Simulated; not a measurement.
# CsHf3: a trial structure relaxed, part 2 of 2

The task: take a trial cell of CsHf3 to zero force and stress.

DFT PBE, scalar-relativistic, plane waves, PAW.

## 4. Final relaxation

The end of the coarse run is made exact in the group found at a tolerance of 0.06 Å and reduced to its primitive cell.

The input, input.yaml:

```yaml
crystal:
  lattice:
    - [4.6827160486, 0.0, 0.0]
    - [0.0, 4.6827160486, 0.0]
    - [0.0, 0.0, 4.6827160486]
  atoms:
    - { symbol: Cs, position: [0.0, 0.0, 0.0] }
    - { symbol: Hf, position: [0.5, 0.5, 0.0] }
    - { symbol: Hf, position: [0.0, 0.5, 0.5] }
    - { symbol: Hf, position: [0.5, 0.0, 0.5] }
basis:
  ecutwfc: 420
kpoints:
  mp_grid: { grid: [10, 10, 10] }
hamiltonian:
  xc: pbe
scf:
  occupations: { method: gaussian, width: 0.1 }
output:
  forces: true
  stress: true
  eigenvalues: true
relax:
  adjacent_minimum: "off"
  f_tol: 0.01
  max_steps: 80
  cell: { stress_tol: 0.05 }
```

Launch:

```bash
$ dft run input.yaml --threads 1 --pin off --max-ram 2048MiB --backend cpu --events-out ev --progress --plain --runs-dir out
```

The log of the run (excerpt; [...] marks lines left out):

```text
Warning: RAYON_NUM_THREADS=1 ignored (pool sized by the plan → 1); use --threads N
[...]
Pseudopotentials: kind: paw
Pseudopotential: Cs, paw, valence charge 9, recommended cutoff 420 eV (normal), Cs.paw
Pseudopotential: Hf, paw, valence charge 26, recommended cutoff 420 eV (normal), Hf.paw
Functional definition: PBE
[...]
Crystal: 4 atoms, lattice volume = 102.682 Å³
Basis set: ecut = 420 eV, 2007 PW (Γ), exchange–correlation on 64×64×64 points (8 copies of the dense FFT grid, shifted against one another)
Bands: 53, of which v1, the nominal top of the filled ones, is band 44 counted from 1 (43 counted from 0)
Symmetry: 48 space group operations
Space group: Pm-3m (ITA 221), of the structure as read, at distance tolerance 4.7e-5 Å
k-points: 56 of 1000
[...]
SCF iter   1: F=—  HF=-52829.892926 eV  |F-HF|=—  |Δ(HF+E_count)|=         —  Δρ=3.01e-3  dr2=8.66e-3  ethr=1.77e-3  ⟨swp⟩=5.8  Hψ=9692  notcnv=0
[...]
--- Stress (GPa, compression-positive) ---
       -0.000795       0.000000      -0.000000
        0.000000      -0.000795       0.000000
       -0.000000       0.000000      -0.000795
  P = ⅓ Tr σ = -0.0008 GPa (-0.008 kbar)
--- Band table (eV; the first three rows and the last of 56) ---
[...]
--- Relaxed structure (3 steps of the walk, 3 accepted, 1 SCFs on fresh bases) ---
  F+E_penalty+E_count = -52829.89921792 eV   max|allowed force component| = 3.445e-29 eV/Å   (the final SCF, on the basis selected at the relaxed cell)
  cell:  # Å, volume = 103.1440 Å³
    - [4.689731294455551, 0.0, 3.209883240645393e-35]
    - [6.419766481290786e-35, 4.689731294455551, 0.0]
    - [-3.209883240645393e-35, 0.0, 4.689731294455551]
  atoms:
    - { symbol: Cs, position: [3.8557950215295933e-36, -1.0282120058125431e-35, -8.568433381965365e-37] }
    - { symbol: Hf, position: [0.49999999999999994, 0.49999999999999994, -4.284216690882934e-36] }
    - { symbol: Hf, position: [-3.213162518219503e-35, 0.49999999999999994, 0.49999999999999994] }
    - { symbol: Hf, position: [0.49999999999999994, -8.80591342794417e-47, 0.49999999999999994] }
```

It took 69 s on 1 thread of Intel Xeon Platinum 8259CL at 2.50GHz (Skylake/Cascade Lake), shared host; peak memory 0.67 GiB.

The steps of the relaxation:

| step | E - E(step 1) (eV/cell) | largest force component (eV/Å) | pressure (GPa) | volume (Å³) |
| --- | --- | --- | --- | --- |
| 1 | 0.0000 | 0.0000 | 0.26 | 102.68 |
| 2 | -0.0002 | 0.0000 | -0.12 | 103.36 |
| 3 | -0.0003 | 0.0000 | 0.00 | 103.14 |
| 4 | -0.0004 | 0.0000 | 0.00 | 103.14 |

Step 1 is the start. Step 4 repeats the geometry before it on a plane-wave basis chosen anew for that cell, so its energy need not be comparable with the rows above.

|  | before | after | change |
| --- | --- | --- | --- |
| a (Å) | 4.683 | 4.690 | +0.1 % |
| b (Å) | 4.683 | 4.690 | +0.1 % |
| c (Å) | 4.683 | 4.690 | +0.1 % |
| volume (Å³/atom) | 25.67 | 25.79 | +0.5 % |
| shortest distance (Å) | 3.311 | 3.316 | +0.1 % |
| space group (0.01 Å) | Pm-3m | Pm-3m | same |

The run keeps the 48 symmetry operations of the start, so it could not have lowered the symmetry.

## 5. What came out

This closing draws on all 2 parts. Changes of volume or cell count from the first structure of part 1.

| quantity | value |
| --- | --- |
| symmetry at the end (tolerance 0.05 Å) | space group Pm-3m (No. 221) |
| conventional cell | a = 4.690 Å, b = 4.690 Å, c = 4.690 Å, α = 90.00°, β = 90.00°, γ = 90.00° |
| volume | 25.79 Å³/atom |
| energy over the elements | +1.24 eV/atom |
| gap on the mesh | none (metal) |

**Reading.** The space group Pm-3m (No. 221) is kept, and the volume per atom shrinks by 26.2 % from the first guess. With a positive formation energy it can't be a ground state. No finished test with a distortion of lower symmetry is shown, so the end may be a saddle point. Spin-orbit coupling is left out for Hf.
